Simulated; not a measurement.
**BeGaH (singlet): inputs that go wrong at distance Ga1–Be2 = 2.524 Å**

2 inputs are run for BeGaH (singlet) as typed; the log has to tell whether the result can be used and what must change.

The runs use an electronic-structure code, Gaussian basis; the settings change from run to run.

31 further runs of the same task are left out: 10 for a known fault of the program, 16 that didn't finish, 5 set aside as unsound or not needed.

**1. What is computed**

The geometry derives from a PBE0/def2-TZVP stationary point (not a proven minimum). One bond is set to the value named and the two fragments are kept rigid. No spin-orbit coupling is included. The filled d shell of Ga may be among the frozen orbitals whatever the setting's name suggests; the logs give the count.

3 atoms, charge 0, spin multiplicity 1.

Atoms are counted from 1 here; the program's logs count them from 0.

Bond lengths: Be2–H3 1.359 Å.

**2. Input 1**

in.yaml reads:

```yaml
crystal:
  periodic: [false, false, false]
  atoms:
    - {symbol: Ga, position_ang: [0.000000, 0.000000, 4.035485]}
    - {symbol: Be, position_ang: [0.000000, 0.000000, -0.733342]}
    - {symbol: H, position_ang: [0.000000, 0.000000, -3.302143]}
basis:
  gaussian: {orbitals: cc-pVDZ}
magnetization: {spin_polarized: true, initial_magnetization: 0}
correlation: {method: ccsd_t, electrons: outside_noble_gas}
scf: {lower_state_search: off}
```

Launch:

```
$ dft run in.yaml --threads 1 --pin off --events-out ev --progress --plain --max-ram 2393MiB
```

Output, shortened:

```text
Functional definition: HF
  name "HF"
  cite "Fock, Z. Phys. 61, 126 (1930) doi:10.1007/BF01340294"
  parent pbe
[...]
496 factors; integrals over basis functions are off by at most 1.5e-3 eV
[...]
mean field -52740.98177359 eV, -1938.1953310581 hartree, gradient 4.2e-7 eV, S^2 0.000000; 0 other end points of the search recorded, 0 dependent functions left out
15 core orbitals not correlated: weight in the atoms' cores, before any rotation towards them, 1.000 or more for the frozen orbitals, at most 0.000 for the correlated occupied ones
reference -52740.98177359 eV, -1938.1953310581 hartree; 3, 3 occupied and 28, 28 virtual orbitals, 496 factors
second order -2.39012918 eV of doubles, -0.00000000 eV of singles
cycle   1  -2.93712527 eV  change   -6.1e-1 eV  update   1.8e-1
[...]
cycle  19  -4.01299554 eV  change   -3.9e-6 eV  update   1.4e-6
perturbative correction -0.58070904 eV, -0.0213406635 hartree
WARN: these amplitudes may be one of several solutions (largest doubles amplitude 0.68, level shift 0.30 eV)
Total energy: -52745.57547817 eV, -1938.3641465875 hartree
Checks for a lower state left out: stability, starts, cluster_reference, orbital_swaps, neighbouring_geometries, increment
```

It took 0.72 s on 1 thread of Arm Neoverse V1, shared host.

**Diagnosis.** The run converged, which proves nothing about the input. The coordinates are scaled by the bohr-ångström factor. The shortest distance is 2.57 Å, against 1.36 Å in the geometry of step 1. Its energy belongs to another geometry. Fix: restore the coordinates in ångström.

**3. Input 2**

in.yaml reads:

```yaml
crystal:
  periodic: [false, false, false]
  atoms:
    - {symbol: Ga, position_ang: [0.000000, 0.000000, 2.135516]}
    - {symbol: Be, position_ang: [0.000000, 0.000000, -0.388073]}
    - {symbol: H, position_ang: [0.000000, 0.000000, -1.747443]}
basis:
  gaussian: {orbitals: def2-SVP}
correlation: {active_space: {ras: {orbitals: [18, 0, 28], electrons: 33, max_holes: 2, max_particles: 2}, fixed_orbitals: true}}
scf: {lower_state_search: off}
```

The command is unchanged.

Output:

```text
Functional definition: HF
  name "HF"
  cite "Fock, Z. Phys. 61, 126 (1930) doi:10.1007/BF01340294"
  parent pbe
  exchange = exact_x
  correlation = 0
these checks for a lower state are left out or cut short: stability, starts, cluster_reference, orbital_swaps, neighbouring_geometries, increment
498 factors; integrals over basis functions are off by at most 5.4e-4 eV
mean field evaluation 1: about -52738.8485 eV, gradient 9.0e0 eV
mean field evaluation 2: about -52738.9139 eV, gradient 9.1e0 eV
mean field evaluation 4: about -52739.7203 eV, gradient 1.5e0 eV
mean field evaluation 8: about -52739.7258 eV, gradient 1.5e-3 eV
mean field -52739.72577420 eV, -1938.1491739317 hartree, gradient 2.1e-6 eV, S^2 0.000000; 0 other end points of the search recorded, 0 dependent functions left out
reference -52739.72577420 eV, -1938.1491739317 hartree; 18, 18 occupied and 28, 28 virtual orbitals, 498 factors
Error: 33 electrons in 46 orbitals form no window around the highest filled level of the reference
```

Wall time 0.27 s (1 thread of Arm Neoverse V1, shared host).

What is wrong: The run stopped with an error. The electron count of the restricted space is wrong. To mend it, count the correlated electrons again.

**4. How the runs ended**

```
input                   level                ended                                                   cause    time
    1  CCSD(T) on UHF/cc-pVDZ            converged  the coordinates are scaled by the bohr-ångström factor  0.72 s
    2           CISD/def2-SVP  stopped by an error     the electron count of the restricted space is wrong  0.27 s
```

1 converged, 1 stopped by an error. The input that converges on a wrong geometry or spin is the dangerous one: no error points at it, so geometry and ⟨S²⟩ have to be checked.
